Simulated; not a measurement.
# GaBH+ (singlet): correlated methods under varied settings

Aim: run GaBH+ (singlet) at one geometry under a spread of methods and options, and see what each costs and gives.

The runs use an electronic-structure code, Gaussian basis; the settings change from run to run.

33 further runs of the same task are left out: 2 for a known fault of the program, 19 that didn't finish, 12 set aside as unsound or not needed.

## (1) The system

The geometry is a PBE0/def2-TZVP stationary point (not a proven minimum) of the parent state, kept for this charge and spin. No spin-orbit coupling is included. The filled d shell of Ga may be among the frozen orbitals whatever the setting's name suggests; the logs give the count.

3 atoms, charge 1, spin multiplicity 1.

Atoms are counted from 1 here; the program's logs count them from 0.

Bond lengths: B1–Ga2 2.185 Å, B1–H3 1.201 Å. Angles: Ga2–B1–H3 177.0°.

## (2) CCSD(T) on RHF/def2-mTZVP

in.yaml

```yaml
crystal:
  periodic: [false, false, false]
  atoms:
    - {symbol: B, position_ang: [0.000000, -0.022646, 0.328403]}
    - {symbol: Ga, position_ang: [0.000000, -0.009056, -1.856331]}
    - {symbol: H, position_ang: [0.000000, 0.031702, 1.527927]}
basis:
  gaussian: {orbitals: def2-mTZVP}
total_charge: 1
magnetization: {spin_polarized: false}
hamiltonian: {pseudopotentials: {relativity: none}}
correlation: {method: ccsd_t, electrons: outside_noble_gas}
```

Run with:

```
$ dft run in.yaml --threads 1 --pin off --events-out ev --progress --plain --max-ram 2393MiB
```

What it wrote (excerpt; [...] marks lines left out):

```text
Functional definition: HF
  name "HF"
  cite "Fock, Z. Phys. 61, 126 (1930) doi:10.1007/BF01340294"
  parent pbe
[...]
539 factors; integrals over basis functions are off by at most 1.1e-3 eV
[...]
mean field -53012.20175310 eV, -1948.1624814654 hartree, gradient 3.3e-6 eV, S^2 0.000000; 4 other end points of the search recorded, 0 dependent functions left out; unrestricted orbitals would lower it
determinant -53012.20175310 eV, -1948.1624814654 hartree, with singles and doubles -53015.38765415 eV, -1948.2795611696 hartree
determinant -53007.42578189 eV, -1947.9869677607 hartree, with singles and doubles -53011.31950008 eV, -1948.1300592649 hartree
15 core orbitals not correlated: weight in the atoms' cores, before any rotation towards them, 0.998 or more for the frozen orbitals, at most 0.001 for the correlated occupied ones
reference -53012.20175310 eV, -1948.1624814654 hartree; 3, 3 occupied and 40, 40 virtual orbitals, 539 factors
second order -2.29721722 eV of doubles, -0.00000000 eV of singles
cycle   1  -3.13708505 eV  change   -4.9e-2 eV  update   1.9e-2
[...]
cycle  12  -3.15006500 eV  change   -5.0e-6 eV  update   3.3e-6
perturbative correction -0.06448342 eV, -0.0023697219 hartree
Total energy: -53015.41630151 eV, -1948.2806139407 hartree
```

Wall time 4.8 s (1 thread of Intel Xeon at 2.50GHz, shared host).

From the report: correlation -3.2145 eV; T1 0.014; largest double amplitude 0.07.

## (3) CCSDT on RHF/def2-SVPD

in.yaml

```yaml
crystal:
  periodic: [false, false, false]
  atoms:
    - {symbol: B, position_ang: [0.000000, -0.022646, 0.328403]}
    - {symbol: Ga, position_ang: [0.000000, -0.009056, -1.856331]}
    - {symbol: H, position_ang: [0.000000, 0.031702, 1.527927]}
basis:
  gaussian: {orbitals: def2-SVPD}
total_charge: 1
magnetization: {spin_polarized: false}
correlation: {method: ccsdt, electrons: outside_noble_gas}
output: {forces: true}
```

Launched as before.

What it wrote (excerpt; [...] marks lines left out):

```text
Functional definition: HF
  name "HF"
  cite "Fock, Z. Phys. 61, 126 (1930) doi:10.1007/BF01340294"
  parent pbe
[...]
1049 factors; integrals over basis functions are off by at most 1.9e-7 eV
[...]
mean field -53004.69951223 eV, -1947.8867791987 hartree, gradient 7.7e-6 eV, S^2 0.000000; 4 other end points of the search recorded, 0 dependent functions left out; unrestricted orbitals would lower it
[...]
determinant -53004.69951223 eV, -1947.8867791987 hartree, with singles and doubles -53008.11874156 eV, -1948.0124335591 hartree
determinant -53000.10691080 eV, -1947.7180042090 hartree, with singles and doubles -53004.21771213 eV, -1947.8690733715 hartree
15 core orbitals not correlated: weight in the atoms' cores, before any rotation towards them, 0.998 or more for the frozen orbitals, at most 0.001 for the correlated occupied ones
reference -53004.69951223 eV, -1947.8867791987 hartree; 3, 3 occupied and 48, 48 virtual orbitals, 1049 factors
second order -2.45025276 eV of doubles, -0.00000000 eV of singles
cycle   1  -3.04230635 eV  change   -5.9e-1 eV  update   7.9e-2
[...]
cycle  19  -3.46468190 eV  change   -3.3e-7 eV  update   3.6e-7
[...]
Total energy: -53008.16419413 eV, -1948.0141039102 hartree
Atom 0 at     0.000000    -0.022646     0.328403 Å, force     0.000000    -0.077085     2.847879 eV/Å
Atom 1 at     0.000000    -0.009056    -1.856331 Å, force    -0.000000     0.037741    -2.932388 eV/Å
Atom 2 at     0.000000     0.031702     1.527927 Å, force     0.000000     0.039345     0.084509 eV/Å
Dipole moment:     0.000000    -0.011703     1.074354 e Å
```

Wall time 50 s (1 thread of Intel Xeon at 2.50GHz, shared host); peak memory 0.3 GiB.

From the report: correlation -3.4647 eV; T1 0.015; largest double amplitude 0.08.

## (4) MRCISD+Q(relaxed)(2,6)/cc-pVDZ

in.yaml

```yaml
crystal:
  periodic: [false, false, false]
  atoms:
    - {symbol: B, position_ang: [0.000000, -0.022646, 0.328403]}
    - {symbol: Ga, position_ang: [0.000000, -0.009056, -1.856331]}
    - {symbol: H, position_ang: [0.000000, 0.031702, 1.527927]}
basis:
  gaussian: {orbitals: cc-pVDZ}
total_charge: 1
correlation: {method: fic_mrcisd_q_relaxed, electrons: outside_noble_gas, active_space: {window: {electrons: 2, orbitals: 6}}}
```

Launched as before.

What it wrote (excerpt; [...] marks lines left out):

```text
Functional definition: HF
  name "HF"
  cite "Fock, Z. Phys. 61, 126 (1930) doi:10.1007/BF01340294"
  parent pbe
[...]
501 factors; integrals over basis functions are off by at most 6.9e-4 eV
[...]
mean field -53011.29910258 eV, -1948.1293096709 hartree, gradient 3.8e-6 eV, S^2 0.000000; 4 other end points of the search recorded, 0 dependent functions left out; unrestricted orbitals would lower it
reference -53011.29910258 eV, -1948.1293096709 hartree; 18, 18 occupied and 28, 28 virtual orbitals, 501 factors
state -53012.26509316 eV, -1948.1648091698 hartree
contracted CI cycle   1: correlation -0.00000000 eV, -0.0000000000 hartree, residual 1.04e1 eV
contracted CI cycle   2: correlation -2.18924081 eV, -0.0804531158 hartree, residual 1.94e0 eV
contracted CI cycle   3: correlation -2.28561175 eV, -0.0839946827 hartree, residual 7.13e-1 eV
contracted CI cycle   4: correlation -2.30124332 eV, -0.0845691322 hartree, residual 3.80e-1 eV
contracted CI cycle   5: correlation -2.30593061 eV, -0.0847413869 hartree, residual 1.80e-1 eV
contracted CI cycle   6: correlation -2.30716185 eV, -0.0847866343 hartree, residual 9.45e-2 eV
contracted CI cycle   7: correlation -2.30750603 eV, -0.0847992824 hartree, residual 4.75e-2 eV
contracted CI cycle   8: correlation -2.30758834 eV, -0.0848023074 hartree, residual 2.00e-2 eV
contracted CI cycle   9: correlation -2.30759940 eV, -0.0848027138 hartree, residual 6.67e-3 eV
contracted CI cycle  10: correlation -2.30760072 eV, -0.0848027624 hartree, residual 2.56e-3 eV
contracted CI cycle  11: correlation -2.30760094 eV, -0.0848027705 hartree, residual 1.24e-3 eV
contracted CI cycle  12: correlation -2.30760102 eV, -0.0848027734 hartree, residual 9.66e-4 eV
contracted CI cycle  13: correlation -2.30760106 eV, -0.0848027749 hartree, residual 6.17e-4 eV
state -53012.26509316 eV, -1948.1648091698 hartree; corrected -53014.73038007 eV, -1948.2554067928 hartree
Total energy: -53014.73038007 eV, -1948.2554067928 hartree
```

Wall time 21 s (1 thread of Intel Xeon at 2.50GHz, shared host).

From the report: 20 determinants; active occupations 1.88, 0.05, 0.05, 0.01, 0.00, 0.00.

## (5) The runs in one table

Where basis and cores are those of an earlier RCCSDTQ/cc-pVDZ run (-53014.6961 eV), and the state is the same kind, the miss against it is given.

| level | correlated | functions | energy (eV) | from RCCSDTQ (meV) | time |
| --- | --- | --- | --- | --- | --- |
| CCSD(T) on RHF/def2-mTZVP | outside noble gas | 58 | -53015.4163 |  | 4.8 s |
| CCSDT on RHF/def2-SVPD | outside noble gas | 66 | -53008.1642 |  | 50 s |
| MRCISD+Q(relaxed)(2,6)/cc-pVDZ | outside noble gas | 46 | -53014.7304 | -34.3 | 21 s |

## (6) Summary of results

```
quantity                             value
    runs                                 3
quickest  CCSD(T) on RHF/def2-mTZVP, 4.8 s
 slowest      CCSDT on RHF/def2-SVPD, 50 s
```

**Reading.** Total energies in different bases, with other cores or another treatment of relativity can't be set against each other. CCSDT on RHF/def2-SVPD took 10 times as long as CCSD(T) on RHF/def2-mTZVP; the jobs differ in more than the method.
